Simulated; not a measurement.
# CH₅AlSSi: trial inputs and their diagnosis

3 inputs were typed for CH₅AlSSi. Each is run as it stands; the log then has to tell whether the result can be used.

The runs use an electronic-structure code, Gaussian basis; the settings change from run to run.

## (1) The geometry

An earlier PBE0-D4 in a triple-zeta def2 set relaxation fixed the geometry.

9 atoms, charge 0, spin multiplicity 1.

Atoms are counted from 1 here; the program's logs count them from 0.

Bond lengths: Al1–C2 1.961 Å, Al1–S4 2.430 Å, Al1–H5 1.583 Å, Al1–H6 1.586 Å, C2–Si3 1.817 Å, C2–S4 1.967 Å, C2–H7 1.086 Å, Si3–S4 2.131 Å, Si3–H8 1.478 Å, Si3–H9 1.476 Å. Angles: C2–Al1–S4 51.9°, C2–Al1–H5 118.7°, C2–Al1–H6 115.8°, S4–Al1–H5 109.7°, S4–Al1–H6 110.7°, H5–Al1–H6 124.7°, Al1–C2–Si3 109.0°, Al1–C2–S4 76.5°, Al1–C2–H7 129.4°, Si3–C2–S4 68.4°, Si3–C2–H7 120.4°, S4–C2–H7 111.0°, C2–Si3–S4 59.1°, C2–Si3–H8 120.8°, C2–Si3–H9 120.2°, S4–Si3–H8 113.4°, S4–Si3–H9 117.4°, H8–Si3–H9 114.1° and more.

## (2) Input 1

in.yaml

```yaml
crystal:
  periodic: [false, false, false]
  atoms:
    - {symbol: Al, position_ang: [-0.587155, 1.320855, -0.737446]}
    - {symbol: C, position_ang: [1.007238, -0.185104, -0.211843]}
    - {symbol: Si, position_ang: [0.183638, -1.049380, 0.938981]}
    - {symbol: S, position_ang: [-0.851185, -1.034628, -0.816315]}
    - {symbol: H, position_ang: [-0.420837, 2.181902, -2.177024]}
    - {symbol: H, position_ang: [-1.271882, 2.016210, 0.536372]}
    - {symbol: H, position_ang: [1.688593, -0.391456, -0.978518]}
    - {symbol: H, position_ang: [0.828223, -2.545978, 1.118495]}
    - {symbol: H, position_ang: [-0.547927, -0.630628, 2.038201]}
basis:
  gaussian: {orbitals: def2-TZVPP, fitting: {mean_field: cc-pVTZ-jkfit}}
magnetization: {spin_polarized: true, initial_magnetization: 2}
hamiltonian: {xc: {name: CAM-B3LYP}, dispersion: d3bjatm}
relax: {f_tol: 0.0001, max_steps: 2}
output: {forces: true}
```

On the command line:

```bash
$ dft run in.yaml --threads 2 --pin off --events-out ev --progress --plain --max-ram 4352MiB
```

What it wrote:

```text
Functional definition: CAM-B3LYP
  name "CAM-B3LYP"
  cite "Yanai, Tew & Handy, Chem. Phys. Lett. 393, 51 (2004) doi:10.1016/j.cplett.2004.06.011"
  cite "Iikura, Tsuneda, Yanai & Hirao, J. Chem. Phys. 115, 3540 (2001) doi:10.1063/1.1383587"
  cite "Becke, Phys. Rev. A 38, 3098 (1988) doi:10.1103/PhysRevA.38.3098"
  cite "Lee, Yang & Parr, Phys. Rev. B 37, 785 (1988) doi:10.1103/PhysRevB.37.785"
  cite "Vosko, Wilk & Nusair, Can. J. Phys. 58, 1200 (1980) doi:10.1139/p80-159"
  parameter alpha = 0.19
  parameter beta = 0.46
  parameter omega = 0.33/bohr
  parameter ac = 0.81
  # Exact exchange under (alpha + beta erf(omega r))/r, Becke's under what is left of 1/r.
  exchange = (1 - alpha - beta)*b88_x + beta*b88_x_sr(omega) + alpha*exact_x + beta*exact_x_lr(omega)
  correlation = (1 - ac)*vwn5_c + ac*lyp_c
592 factors; integrals over basis functions are off by at most 1.3e0 eV
592 factors; integrals over basis functions are off by at most 3.2e-6 eV
mean field evaluation 1: about -26416.8203 eV, gradient 3.9e1 eV
mean field evaluation 2: about -26406.2444 eV, gradient 5.5e1 eV
mean field evaluation 4: about -26424.4485 eV, gradient 3.9e0 eV
mean field evaluation 8: about -26424.6818 eV, gradient 2.8e-1 eV
mean field evaluation 16: about -26424.6933 eV, gradient 8.6e-3 eV
mean field -26424.69332456 eV, -971.0895683773 hartree, gradient 3.5e-5 eV, S^2 2.012295; 2 other end points of the search recorded, 0 dependent functions left out
the calculation of the forces begins
reference -26424.69346607 eV, -971.0895735775 hartree; 28, 26 occupied and 199, 201 virtual orbitals, 592 factors
relax step   1: F+E_penalty+E_count = -26424.91790477 eV  Δ(F+E_penalty+E_count) = +0.000e0 eV  max|allowed force component| = 5.090e0 eV/Å  Δτ_max = 0.0000 Å  (56 SCF iters, accepted)
these checks for a lower state are left out or cut short: starts, cluster_reference, orbital_swaps, neighbouring_geometries, increment
592 factors; integrals over basis functions are off by at most 1.3e0 eV
592 factors; integrals over basis functions are off by at most 3.1e-6 eV
mean field evaluation 32: about -26426.2280 eV, gradient 6.9e-1 eV
mean field -26426.25110210 eV, -971.1468156460 hartree, gradient 2.7e-5 eV, S^2 2.012514; 0 other end points of the search recorded, 0 dependent functions left out
the calculation of the forces begins
reference -26426.25124322 eV, -971.1468208318 hartree; 28, 26 occupied and 199, 201 virtual orbitals, 592 factors
relax step   2: F+E_penalty+E_count = -26426.48193669 eV  Δ(F+E_penalty+E_count) = -1.564e0 eV  max|allowed force component| = 2.655e0 eV/Å  Δτ_max = 0.1987 Å  (47 SCF iters, accepted)
Error: geometry relaxation did not converge after 2 steps: max|allowed force component| = 2.66e0 eV/Å (threshold 1.0e-4). Raise `relax.max_steps` over both its present limit and 2, loosen `relax.f_tol`, or start from a geometry closer to equilibrium. Where this run's directory can be resumed (`checkpoint.write`), a resume goes on for up to `relax.max_steps` more
```

Wall time 14 s (2 threads of Intel Xeon 6975P-C, shared host); peak memory 0.76 GiB.

**Diagnosis.** It stopped unconverged. The relaxation is allowed too few steps for its threshold. The start was also shaken off the relaxed geometry, so there is far to go. It also asks for charge 0 and multiplicity 3, another species or state than the molecule above. Its coordinates are also moved off the relaxed structure. Fix: raise relax.max_steps, and set charge and spin to those of the species named.

## (3) Input 2

in.yaml

```yaml
crystal:
  periodic: [false, false, false]
  atoms:
    - {symbol: Al, position_ang: [-0.557088, 1.410166, -0.819056]}
    - {symbol: C, position_ang: [0.839911, -0.001608, -0.380919]}
    - {symbol: Si, position_ang: [0.184905, -0.857082, 1.077970]}
    - {symbol: S, position_ang: [-0.765200, -1.138708, -0.711799]}
    - {symbol: H, position_ang: [-0.392412, 2.092561, -2.103953]}
    - {symbol: H, position_ang: [-1.307223, 2.061273, 0.555252]}
    - {symbol: H, position_ang: [1.638968, -0.360150, -0.973491]}
    - {symbol: H, position_ang: [0.706388, -2.513196, 1.377540]}
    - {symbol: H, position_ang: [-0.494694, -0.474961, 2.300278]}
basis:
  gaussian: {orbitals: x2c-TZVPPall, point_charges: [{charge: -1.00, position_ang: [6.219, 0.808, -0.154]}]}
total_charge: 1
magnetization: {spin_polarized: true, initial_magnetization: 1}
hamiltonian: {xc: {name: B2PLYP}}
relax: {f_tol: 0.0001, max_steps: 1}
```

The command is unchanged.

What it wrote:

```text
Functional definition: B2PLYP
  name "B2PLYP"
  cite "Grimme, J. Chem. Phys. 124, 034108 (2006) doi:10.1063/1.2148954"
  cite "Becke, Phys. Rev. A 38, 3098 (1988) doi:10.1103/PhysRevA.38.3098"
  cite "Lee, Yang & Parr, Phys. Rev. B 37, 785 (1988) doi:10.1103/PhysRevB.37.785"
  parameter a = 0.53
  parameter c = 0.27
  exchange = (1 - a)*b88_x + a*exact_x
  correlation = (1 - c)*lyp_c + c*(mp2_os + mp2_ss)
1477 factors; integrals over basis functions are off by at most 3.2e-4 eV
mean field evaluation 1: about -26454.6745 eV, gradient 3.9e1 eV
mean field evaluation 2: about -26455.0214 eV, gradient 3.9e1 eV
mean field evaluation 4: about -26462.9041 eV, gradient 9.9e0 eV
mean field evaluation 8: about -26463.8922 eV, gradient 5.9e-1 eV
mean field evaluation 16: about -26463.9328 eV, gradient 1.1e-1 eV
mean field evaluation 32: about -26463.9344 eV, gradient 2.5e-4 eV
mean field evaluation 64: about -26462.2630 eV, gradient 3.2e0 eV
mean field -26463.93438958 eV, -972.5316509181 hartree, gradient 9.4e-6 eV, S^2 0.767437; 6 other end points of the search recorded, 0 dependent functions left out
16 core orbitals not correlated: weight in the atoms' cores, before any rotation towards them, 1.000 or more for the frozen orbitals, at most 0.000 for the correlated occupied ones
reference -26463.93457730 eV, -972.5316578168 hartree; 11, 10 occupied and 200, 201 virtual orbitals, 1477 factors
second order -17.84403736 eV of doubles, -0.00000000 eV of singles
the calculation of the forces begins
relax step   1: F+E_penalty+E_count = -26468.75227967 eV  Δ(F+E_penalty+E_count) = +0.000e0 eV  max|allowed force component| = 4.092e0 eV/Å  Δτ_max = 0.0000 Å  (178 SCF iters, accepted)
Error: geometry relaxation did not converge after 1 steps: max|allowed force component| = 4.09e0 eV/Å (threshold 1.0e-4). Raise `relax.max_steps` over both its present limit and 1, loosen `relax.f_tol`, or start from a geometry closer to equilibrium. Where this run's directory can be resumed (`checkpoint.write`), a resume goes on for up to `relax.max_steps` more
```

Wall time 36 s (2 threads of Intel Xeon 6975P-C, shared host); peak memory 1.2 GiB.

What is wrong: The run did not converge. The relaxation is allowed too few steps for its threshold. The start was also shaken off the relaxed geometry, so there is far to go. It also asks for charge 1 and multiplicity 2, another species or state than the molecule above. To mend it, raise relax.max_steps, and remove the point charge, and set charge and spin to those of the species named.

## (4) Input 3

in.yaml

```yaml
crystal:
  periodic: [true, true, true]
  atoms:
    - {symbol: Al, position_ang: [-0.428171, 1.502433, -0.732840]}
    - {symbol: C, position_ang: [0.810648, -0.064326, -0.306826]}
    - {symbol: Si, position_ang: [0.100594, -1.042708, 0.954658]}
    - {symbol: S, position_ang: [-0.793574, -1.114051, -1.058985]}
    - {symbol: H, position_ang: [-0.417037, 1.975258, -1.938977]}
    - {symbol: H, position_ang: [-1.336180, 1.872901, 0.672070]}
    - {symbol: H, position_ang: [1.698527, -0.530164, -0.928292]}
    - {symbol: H, position_ang: [0.875438, -2.453394, 1.220621]}
    - {symbol: H, position_ang: [-0.444854, -0.459095, 2.179445]}
basis:
  gaussian: {orbitals: def2-mTZVP}
total_charge: -1
magnetization: {spin_polarized: true, initial_magnetization: 1}
hamiltonian: {xc: {name: B3LYP}, dispersion: d3bjatm}
accuracy: high
output: {forces: true}
```

Same command.

What it wrote:

```text
Error: YAML parse error: error: line 2 column 3: crystal: missing field `lattice` (a structure is typed as `lattice` and `atoms`, a molecule's as `atoms` in Å alone, or read from a run's directory, `checkpoint`)
 --> <input>:2:3
  |
1 | crystal:
2 |   periodic: [true, true, true]
  |   ^ crystal: missing field `lattice` (a structure is typed as `lattice` and `atoms`, a molecule's as `atoms` in Å alone, or read from a run's directory, `checkpoint`)
3 |   atoms:
4 |     - {symbol: Al, position_ang: [-0.428171, 1.502433, -0.732840]}
  |
```

Wall time 0.05 s (2 threads of Intel Xeon 6975P-C, shared host).

What is wrong: Refused before any calculation. The molecule is marked periodic without a cell. It also asks for charge -1 and multiplicity 2, another species or state than the molecule above. Its coordinates are also moved off the relaxed structure. Cure: set periodic to false, or give a lattice, and set charge and spin to those of the species named.

## (5) How the tries ended

```
input                 level          ended                                                      cause    time
    1  CAM-B3LYP/def2-TZVPP  not converged  the relaxation is allowed too few steps for its threshold    14 s
    2   B2PLYP/x2c-TZVPPall  not converged  the relaxation is allowed too few steps for its threshold    36 s
    3      B3LYP/def2-mTZVP        refused             the molecule is marked periodic without a cell  0.05 s
```

**Reading.** 2 not converged, 1 refused. A refusal costs next to no computing time.
